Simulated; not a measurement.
# BeBH (singlet): the correlation ladder at distance B1–Be2 = 2.263 Å, cc-pVDZ

How much of the correlation energy of BeBH (singlet) does each wave-function method recover here?

Computed with an electronic-structure code, Gaussian basis. Level: cc-pVDZ, core rule «outside noble gas», up to 2 orbitals frozen.

The runs, in order: UHF; CCSD(T) on RHF; CCSD(T) on UHF; BCCD(T) on RHF; CISD; CCSDT(Q) on RHF; CCSDT(Q) on UHF; CASSCF and MRCISD+Q, 2 electrons in 2 orbitals; CASSCF and NEVPT2, 2 electrons in 2 orbitals; Full CI.

52 further runs of the same task are left out: 33 for a known fault of the program, 13 that didn't finish, 6 set aside as unsound or not needed. Runs told in other sessions of the task aren't counted.

## 1. What is computed

The geometry derives from a PBE0/def2-TZVP stationary point (not a proven minimum). One bond is set to the value named and the two fragments are kept rigid.

3 atoms, charge 0, spin multiplicity 1.

Atoms are counted from 1 here; the program's logs count them from 0.

Bond lengths: Be2–H3 1.345 Å.

In the tables R marks a restricted determinant and U an unrestricted one; 'pair' is the active space of 2 electrons in 2 orbitals; energies count from the table's Hartree-Fock row.

## 2. UHF

Input file in.yaml:

```yaml
crystal:
  periodic: [false, false, false]
  atoms:
    - {symbol: B, position_ang: [0.000000, 0.000000, 1.956893]}
    - {symbol: Be, position_ang: [0.000000, 0.000000, -0.306107]}
    - {symbol: H, position_ang: [0.000000, 0.000000, -1.650786]}
basis:
  gaussian: {orbitals: cc-pVDZ}
magnetization: {spin_polarized: true, initial_magnetization: 0}
hamiltonian: {xc: hf}
output: {orbitals: {seedname: orbitals}}
```

Started as:

```
> dft run in.yaml --threads 1 --pin off --events-out ev --progress --plain --max-ram 2393MiB
```

The program printed:

```text
Functional definition: HF
  name "HF"
  cite "Fock, Z. Phys. 61, 126 (1930) doi:10.1007/BF01340294"
  parent pbe
  exchange = exact_x
  correlation = 0
307 factors; integrals over basis functions are off by at most 7.4e-4 eV
mean field evaluation 1: about -1079.6454 eV, gradient 7.4e0 eV
mean field evaluation 2: about -1079.6816 eV, gradient 7.5e0 eV
mean field evaluation 4: about -1080.7871 eV, gradient 7.6e-1 eV
mean field evaluation 8: about -1080.8016 eV, gradient 1.2e-3 eV
mean field evaluation 16: about -1081.1906 eV, gradient 6.8e-2 eV
mean field evaluation 32: about -1080.4981 eV, gradient 3.9e0 eV
mean field evaluation 64: about -1073.3651 eV, gradient 1.5e1 eV
mean field evaluation 96: about -1080.7494 eV, gradient 1.6e-1 eV
mean field -1081.19103141 eV, -39.7330375466 hartree, gradient 2.7e-5 eV, S^2 0.761344; 7 other end points of the search recorded, 0 dependent functions left out
reference -1081.19103141 eV, -39.7330375466 hartree; 5, 5 occupied and 28, 28 virtual orbitals, 307 factors
Total energy: -1081.19103141 eV, -39.7330375466 hartree
```

Run time: 0.36 s. Hardware: 1 thread of Intel Xeon at 2.60GHz, shared host.

From the report: ⟨S²⟩ of the determinant 0.761 (pure singlet: 0.00). The determinant of HF (⟨S²⟩ 0.76) is far from a pure spin state, so its energy mixes those of several spin states; that is harmless only where they are near-degenerate.

The unrestricted solution breaks the spin symmetry, so the restricted determinant is unstable here.

## 3. CCSD(T) on RHF

in.yaml: that of step 2 with these lines changed.

```diff
@@ -8,4 +8,3 @@
   gaussian: {orbitals: cc-pVDZ}
-magnetization: {spin_polarized: true, initial_magnetization: 0}
-hamiltonian: {xc: hf}
-output: {orbitals: {seedname: orbitals}}
+magnetization: {spin_polarized: false}
+correlation: {method: ccsd_t, electrons: outside_noble_gas}
```

Same command.

The program printed:

```text
Functional definition: HF
  name "HF"
  cite "Fock, Z. Phys. 61, 126 (1930) doi:10.1007/BF01340294"
  parent pbe
  exchange = exact_x
  correlation = 0
307 factors; integrals over basis functions are off by at most 7.4e-4 eV
mean field evaluation 1: about -1079.6454 eV, gradient 1.0e1 eV
mean field evaluation 2: about -1079.6816 eV, gradient 1.1e1 eV
mean field evaluation 4: about -1080.7872 eV, gradient 1.1e0 eV
mean field evaluation 8: about -1080.8016 eV, gradient 1.3e-3 eV
mean field evaluation 16: about -1080.8016 eV, gradient 5.5e-2 eV
mean field evaluation 32: about -1079.2026 eV, gradient 3.9e0 eV
mean field evaluation 64: about -1077.2829 eV, gradient 8.0e0 eV
mean field evaluation 96: about -1077.6855 eV, gradient 1.6e-4 eV
mean field evaluation 128: about -1067.3688 eV, gradient 1.3e1 eV
mean field -1080.80164495 eV, -39.7187278583 hartree, gradient 5.7e-6 eV, S^2 0.000000; 4 other end points of the search recorded, 0 dependent functions left out; unrestricted orbitals would lower it
determinant -1080.80164495 eV, -39.7187278583 hartree, with singles and doubles -1084.27016824 eV, -39.8461937382 hartree
determinant -1077.68549761 eV, -39.6042115559 hartree, with singles and doubles -1081.27850698 eV, -39.7362522147 hartree
2 core orbitals not correlated: weight in the atoms' cores, before any rotation towards them, 1.000 or more for the frozen orbitals, at most 0.000 for the correlated occupied ones
reference -1080.80164495 eV, -39.7187278583 hartree; 3, 3 occupied and 28, 28 virtual orbitals, 307 factors
second order -2.44268209 eV of doubles, -0.00000000 eV of singles
cycle   1  -3.46822689 eV  change    3.0e-4 eV  update   1.9e-3
cycle   2  -3.46803825 eV  change    1.9e-4 eV  update   1.4e-3
cycle   3  -3.46802611 eV  change    1.2e-5 eV  update   7.8e-4
cycle   4  -3.46831831 eV  change   -2.9e-4 eV  update   3.5e-4
cycle   5  -3.46867871 eV  change   -3.6e-4 eV  update   1.2e-4
cycle   6  -3.46894076 eV  change   -2.6e-4 eV  update   4.6e-5
cycle   7  -3.46899178 eV  change   -5.1e-5 eV  update   1.2e-5
cycle   8  -3.46899363 eV  change   -1.8e-6 eV  update   4.5e-6
perturbative correction -0.07762796 eV, -0.0028527750 hartree
Total energy: -1084.34826655 eV, -39.8490637979 hartree
```

It took 0.39 s on 1 thread of Intel Xeon at 2.60GHz, shared host.

From the report: correlation -3.5466 eV; T1 0.015; largest double amplitude 0.08.

## 4. CCSD(T) on UHF

in.yaml: that of step 3 with these lines changed.

```diff
@@ -8,3 +8,3 @@
   gaussian: {orbitals: cc-pVDZ}
-magnetization: {spin_polarized: false}
+magnetization: {spin_polarized: true, initial_magnetization: 0}
 correlation: {method: ccsd_t, electrons: outside_noble_gas}
```

Same command.

The program printed:

```text
Functional definition: HF
  name "HF"
  cite "Fock, Z. Phys. 61, 126 (1930) doi:10.1007/BF01340294"
  parent pbe
  exchange = exact_x
  correlation = 0
307 factors; integrals over basis functions are off by at most 7.4e-4 eV
mean field evaluation 1: about -1079.6454 eV, gradient 7.4e0 eV
mean field evaluation 2: about -1079.6816 eV, gradient 7.5e0 eV
mean field evaluation 4: about -1080.7871 eV, gradient 7.6e-1 eV
mean field evaluation 8: about -1080.8016 eV, gradient 1.2e-3 eV
mean field evaluation 16: about -1081.1906 eV, gradient 6.9e-2 eV
mean field evaluation 32: about -1080.8016 eV, gradient 1.4e-4 eV
mean field evaluation 64: about -1077.6855 eV, gradient 1.1e-3 eV
mean field evaluation 96: about -1078.7504 eV, gradient 2.3e-6 eV
mean field evaluation 128: about -1080.6510 eV, gradient 5.6e0 eV
mean field evaluation 160: about -1080.7943 eV, gradient 4.6e0 eV
mean field evaluation 192: about -1077.3684 eV, gradient 9.2e0 eV
mean field evaluation 224: about -1080.3517 eV, gradient 1.6e0 eV
mean field evaluation 256: about -1077.2400 eV, gradient 3.7e0 eV
mean field evaluation 288: about -1081.1910 eV, gradient 6.6e-3 eV
mean field evaluation 320: about -1077.6855 eV, gradient 9.4e-3 eV
mean field evaluation 352: about -1074.0463 eV, gradient 9.9e0 eV
mean field evaluation 384: about -1078.4345 eV, gradient 3.1e0 eV
mean field evaluation 416: about -1075.6588 eV, gradient 1.0e1 eV
mean field evaluation 448: about -1074.1009 eV, gradient 9.4e0 eV
mean field evaluation 480: about -1078.7430 eV, gradient 2.3e-3 eV
mean field evaluation 512: about -1080.6463 eV, gradient 3.0e-3 eV
mean field evaluation 544: about -1080.6009 eV, gradient 8.1e-1 eV
mean field evaluation 576: about -1080.6463 eV, gradient 1.4e-2 eV
mean field evaluation 608: about -1078.2960 eV, gradient 2.9e0 eV
mean field evaluation 640: about -1077.6684 eV, gradient 9.0e-1 eV
mean field evaluation 672: about -1077.9084 eV, gradient 7.3e-4 eV
mean field evaluation 704: about -1080.6098 eV, gradient 1.2e0 eV
mean field evaluation 736: about -1080.6463 eV, gradient 1.3e-3 eV
mean field evaluation 768: about -1078.7430 eV, gradient 2.1e-4 eV
mean field evaluation 800: about -1077.7634 eV, gradient 8.0e-1 eV
mean field evaluation 832: about -1078.0680 eV, gradient 7.8e0 eV
mean field evaluation 864: about -1080.8016 eV, gradient 1.4e-2 eV
mean field evaluation 896: about -1080.4293 eV, gradient 2.0e0 eV
mean field evaluation 928: about -1080.6463 eV, gradient 9.8e-4 eV
mean field evaluation 960: about -1078.7326 eV, gradient 3.2e-1 eV
mean field evaluation 992: about -1081.1910 eV, gradient 2.2e-3 eV
mean field evaluation 1024: about -1077.5117 eV, gradient 9.5e0 eV
mean field evaluation 1056: about -1077.0754 eV, gradient 1.1e0 eV
mean field evaluation 1088: about -1081.1910 eV, gradient 1.2e-3 eV
mean field evaluation 1120: about -1077.0226 eV, gradient 2.6e-1 eV
mean field evaluation 1152: about -1078.3749 eV, gradient 7.7e0 eV
mean field evaluation 1184: about -1076.0259 eV, gradient 5.6e-2 eV
mean field evaluation 1216: about -1075.2278 eV, gradient 7.8e0 eV
mean field -1081.19103141 eV, -39.7330375466 hartree, gradient 6.4e-6 eV, S^2 0.761344; 20 other end points of the search recorded, 0 dependent functions left out
determinant -1081.19103141 eV, -39.7330375466 hartree, with singles and doubles -1084.17562615 eV, -39.8427193802 hartree
determinant -1080.64632535 eV, -39.7130199681 hartree, with singles and doubles -1083.55983708 eV, -39.8200895494 hartree
determinant -1078.75038826 eV, -39.6433455654 hartree, with singles and doubles -1081.96674700 eV, -39.7615445690 hartree
determinant -1078.74300402 eV, -39.6430741994 hartree, with singles and doubles -1081.97724529 eV, -39.7619303740 hartree
determinant -1077.90837309 eV, -39.6124020784 hartree, with singles and doubles -1081.03217018 eV, -39.7271995042 hartree
determinant -1077.68549761 eV, -39.6042115559 hartree, with singles and doubles -1081.27787940 eV, -39.7362291515 hartree
determinant -1080.80164495 eV, -39.7187278583 hartree, with singles and doubles -1084.27018921 eV, -39.8461945087 hartree
2 core orbitals not correlated: weight in the atoms' cores, before any rotation towards them, 1.000 or more for the frozen orbitals, at most 0.000 for the correlated occupied ones
reference -1081.19103141 eV, -39.7330375466 hartree; 3, 3 occupied and 28, 28 virtual orbitals, 307 factors
second order -2.04034962 eV of doubles, -0.00000000 eV of singles
cycle   1  -2.98783714 eV  change   -3.2e-3 eV  update   1.1e-2
cycle   2  -2.99243902 eV  change   -4.6e-3 eV  update   1.1e-2
cycle   3  -3.00267401 eV  change   -1.0e-2 eV  update   9.9e-3
cycle   4  -3.01648684 eV  change   -1.4e-2 eV  update   8.4e-3
cycle   5  -3.03834514 eV  change   -2.2e-2 eV  update   6.3e-3
cycle   6  -3.06440862 eV  change   -2.6e-2 eV  update   4.4e-3
cycle   7  -3.06637718 eV  change   -2.0e-3 eV  update   2.1e-3
cycle   8  -3.06599865 eV  change    3.8e-4 eV  update   1.1e-3
cycle   9  -3.06644924 eV  change   -4.5e-4 eV  update   5.7e-4
cycle  10  -3.06687924 eV  change   -4.3e-4 eV  update   2.5e-4
cycle  11  -3.06693633 eV  change   -5.7e-5 eV  update   1.1e-4
cycle  12  -3.06703671 eV  change   -1.0e-4 eV  update   5.5e-5
cycle  13  -3.06704582 eV  change   -9.1e-6 eV  update   2.4e-5
cycle  14  -3.06703190 eV  change    1.4e-5 eV  update   1.3e-5
cycle  15  -3.06702339 eV  change    8.5e-6 eV  update   6.8e-6
cycle  16  -3.06701888 eV  change    4.5e-6 eV  update   3.6e-6
perturbative correction -0.08120287 eV, -0.0029841503 hartree
Total energy: -1084.33925315 eV, -39.8487325619 hartree
```

It took 2.7 s on 1 thread of Intel Xeon at 2.60GHz, shared host.

From the report: ⟨S²⟩ of the determinant 0.761 (pure singlet: 0.00); correlation -3.1482 eV; T1 0.150; largest double amplitude 0.08. The determinant of CCSD(T) (⟨S²⟩ 0.76) is far from a pure spin state, so its energy mixes those of several spin states; high orders of coupled cluster remove much of that, low ones don't.

## 5. BCCD(T) on RHF

in.yaml: that of step 4 with these lines changed.

```diff
@@ -8,3 +8,3 @@
   gaussian: {orbitals: cc-pVDZ}
-magnetization: {spin_polarized: true, initial_magnetization: 0}
-correlation: {method: ccsd_t, electrons: outside_noble_gas}
+magnetization: {spin_polarized: false}
+correlation: {method: bccd_t, electrons: outside_noble_gas}
```

Launched as before.

The program printed:

```text
Functional definition: HF
  name "HF"
  cite "Fock, Z. Phys. 61, 126 (1930) doi:10.1007/BF01340294"
  parent pbe
  exchange = exact_x
  correlation = 0
307 factors; integrals over basis functions are off by at most 7.4e-4 eV
mean field evaluation 1: about -1079.6454 eV, gradient 1.0e1 eV
mean field evaluation 2: about -1079.6816 eV, gradient 1.1e1 eV
mean field evaluation 4: about -1080.7872 eV, gradient 1.1e0 eV
mean field evaluation 8: about -1080.8016 eV, gradient 1.3e-3 eV
mean field evaluation 16: about -1080.8016 eV, gradient 5.5e-2 eV
mean field evaluation 32: about -1079.2026 eV, gradient 3.9e0 eV
mean field evaluation 64: about -1077.2829 eV, gradient 8.0e0 eV
mean field evaluation 96: about -1077.6855 eV, gradient 1.6e-4 eV
mean field evaluation 128: about -1067.3688 eV, gradient 1.3e1 eV
mean field -1080.80164495 eV, -39.7187278583 hartree, gradient 5.7e-6 eV, S^2 0.000000; 4 other end points of the search recorded, 0 dependent functions left out; unrestricted orbitals would lower it
determinant -1080.80164495 eV, -39.7187278583 hartree, with singles and doubles -1084.27016824 eV, -39.8461937382 hartree
determinant -1077.68549761 eV, -39.6042115559 hartree, with singles and doubles -1081.27850698 eV, -39.7362522147 hartree
2 core orbitals not correlated: weight in the atoms' cores, before any rotation towards them, 1.000 or more for the frozen orbitals, at most 0.000 for the correlated occupied ones
reference -1080.80164495 eV, -39.7187278583 hartree; 3, 3 occupied and 28, 28 virtual orbitals, 307 factors
second order -2.44268209 eV of doubles, -0.00000000 eV of singles
cycle   1  -3.46866499 eV  change   -1.4e-4 eV  update   3.3e-3
cycle   2  -3.46764445 eV  change    1.0e-3 eV  update   1.6e-3
cycle   3  -3.46740568 eV  change    2.4e-4 eV  update   1.1e-3
cycle   4  -3.46765863 eV  change   -2.5e-4 eV  update   5.7e-4
cycle   5  -3.46816271 eV  change   -5.0e-4 eV  update   2.3e-4
cycle   6  -3.46842211 eV  change   -2.6e-4 eV  update   8.5e-5
cycle   7  -3.46851235 eV  change   -9.0e-5 eV  update   3.0e-5
cycle   8  -3.46854130 eV  change   -2.9e-5 eV  update   1.0e-5
cycle   9  -3.46854497 eV  change   -3.7e-6 eV  update   3.4e-6
perturbative correction -0.07819903 eV, -0.0028737612 hartree
Total energy: -1084.34838895 eV, -39.8490682961 hartree
```

It took 0.48 s on 1 thread of Intel Xeon at 2.60GHz, shared host.

From the report: correlation -3.5467 eV; largest double amplitude 0.08.

## 6. CISD

in.yaml: that of step 5 with these lines changed.

```diff
@@ -8,3 +8,2 @@
   gaussian: {orbitals: cc-pVDZ}
-magnetization: {spin_polarized: false}
-correlation: {method: bccd_t, electrons: outside_noble_gas}
+correlation: {active_space: {ras: {orbitals: [3, 0, 28], electrons: 6, max_holes: 2, max_particles: 2}, fixed_orbitals: true}}
```

Same command.

The program printed:

```text
Functional definition: HF
  name "HF"
  cite "Fock, Z. Phys. 61, 126 (1930) doi:10.1007/BF01340294"
  parent pbe
  exchange = exact_x
  correlation = 0
307 factors; integrals over basis functions are off by at most 7.4e-4 eV
mean field evaluation 1: about -1079.6454 eV, gradient 1.0e1 eV
mean field evaluation 2: about -1079.6816 eV, gradient 1.1e1 eV
mean field evaluation 4: about -1080.7872 eV, gradient 1.1e0 eV
mean field evaluation 8: about -1080.8016 eV, gradient 1.3e-3 eV
mean field evaluation 16: about -1077.6918 eV, gradient 1.3e-1 eV
mean field evaluation 32: about -1076.8519 eV, gradient 5.4e0 eV
mean field -1080.80164495 eV, -39.7187278583 hartree, gradient 5.7e-6 eV, S^2 0.000000; 4 other end points of the search recorded, 0 dependent functions left out
reference -1080.80164495 eV, -39.7187278583 hartree; 5, 5 occupied and 28, 28 virtual orbitals, 307 factors
state -1084.05466372 eV, -39.8382740929 hartree
Total energy: -1084.05466372 eV, -39.8382740929 hartree
```

It took 0.63 s on 1 thread of Intel Xeon at 2.60GHz, shared host.

From the report: 2,941 determinants.

## 7. CCSDT(Q) on RHF

in.yaml: that of step 6 with these lines changed.

```diff
@@ -8,2 +8,3 @@
   gaussian: {orbitals: cc-pVDZ}
-correlation: {active_space: {ras: {orbitals: [3, 0, 28], electrons: 6, max_holes: 2, max_particles: 2}, fixed_orbitals: true}}
+magnetization: {spin_polarized: false}
+correlation: {method: ccsdt_q, electrons: outside_noble_gas}
```

Same command.

The program printed:

```text
Functional definition: HF
  name "HF"
  cite "Fock, Z. Phys. 61, 126 (1930) doi:10.1007/BF01340294"
  parent pbe
  exchange = exact_x
  correlation = 0
577 factors; integrals over basis functions are off by at most 1.9e-7 eV
mean field evaluation 1: about -1079.6456 eV, gradient 1.0e1 eV
mean field evaluation 2: about -1079.6820 eV, gradient 1.1e1 eV
mean field evaluation 4: about -1080.7864 eV, gradient 1.1e0 eV
mean field evaluation 8: about -1080.8017 eV, gradient 1.0e-3 eV
mean field evaluation 16: about -1080.8017 eV, gradient 5.9e-2 eV
mean field evaluation 32: about -1079.2002 eV, gradient 3.9e0 eV
mean field evaluation 64: about -1077.2782 eV, gradient 8.1e0 eV
mean field evaluation 96: about -1077.6855 eV, gradient 1.3e-4 eV
mean field evaluation 128: about -1077.5999 eV, gradient 2.3e0 eV
mean field -1080.80168089 eV, -39.7187291789 hartree, gradient 2.3e-6 eV, S^2 0.000000; 4 other end points of the search recorded, 0 dependent functions left out; unrestricted orbitals would lower it
determinant -1080.80168089 eV, -39.7187291789 hartree, with singles and doubles -1084.27021299 eV, -39.8461953825 hartree
determinant -1077.68551922 eV, -39.6042123497 hartree, with singles and doubles -1081.27854817 eV, -39.7362537283 hartree
2 core orbitals not correlated: weight in the atoms' cores, before any rotation towards them, 1.000 or more for the frozen orbitals, at most 0.000 for the correlated occupied ones
reference -1080.80168089 eV, -39.7187291789 hartree; 3, 3 occupied and 28, 28 virtual orbitals, 577 factors
second order -2.44270869 eV of doubles, -0.00000000 eV of singles
cycle   1  -3.07746195 eV  change   -6.3e-1 eV  update   8.2e-2
cycle   2  -3.51597910 eV  change   -4.4e-1 eV  update   4.3e-2
cycle   3  -3.55429994 eV  change   -3.8e-2 eV  update   1.6e-2
cycle   4  -3.56581438 eV  change   -1.2e-2 eV  update   9.1e-3
cycle   5  -3.56827477 eV  change   -2.5e-3 eV  update   5.2e-3
cycle   6  -3.56814587 eV  change    1.3e-4 eV  update   3.5e-3
cycle   7  -3.56978268 eV  change   -1.6e-3 eV  update   1.8e-3
cycle   8  -3.57120316 eV  change   -1.4e-3 eV  update   7.8e-4
cycle   9  -3.57080543 eV  change    4.0e-4 eV  update   3.3e-4
cycle  10  -3.57057048 eV  change    2.3e-4 eV  update   1.6e-4
cycle  11  -3.57056322 eV  change    7.3e-6 eV  update   8.4e-5
cycle  12  -3.57060236 eV  change   -3.9e-5 eV  update   4.6e-5
cycle  13  -3.57066170 eV  change   -5.9e-5 eV  update   1.9e-5
cycle  14  -3.57066769 eV  change   -6.0e-6 eV  update   8.0e-6
cycle  15  -3.57066140 eV  change    6.3e-6 eV  update   3.8e-6
cycle  16  -3.57065853 eV  change    2.9e-6 eV  update   1.7e-6
cycle  17  -3.57065715 eV  change    1.4e-6 eV  update   8.3e-7
cycle  18  -3.57065738 eV  change   -2.4e-7 eV  update   3.7e-7
cycle  19  -3.57065773 eV  change   -3.5e-7 eV  update   2.2e-7
perturbative correction -0.00567058 eV, -0.0002083898 hartree
Total energy: -1084.37800919 eV, -39.8501568201 hartree
```

Wall time 1.3 s (1 thread of Intel Xeon at 2.60GHz, shared host).

From the report: correlation -3.5763 eV; T1 0.017; largest double amplitude 0.09.

(Continued in part 2 of 2.)
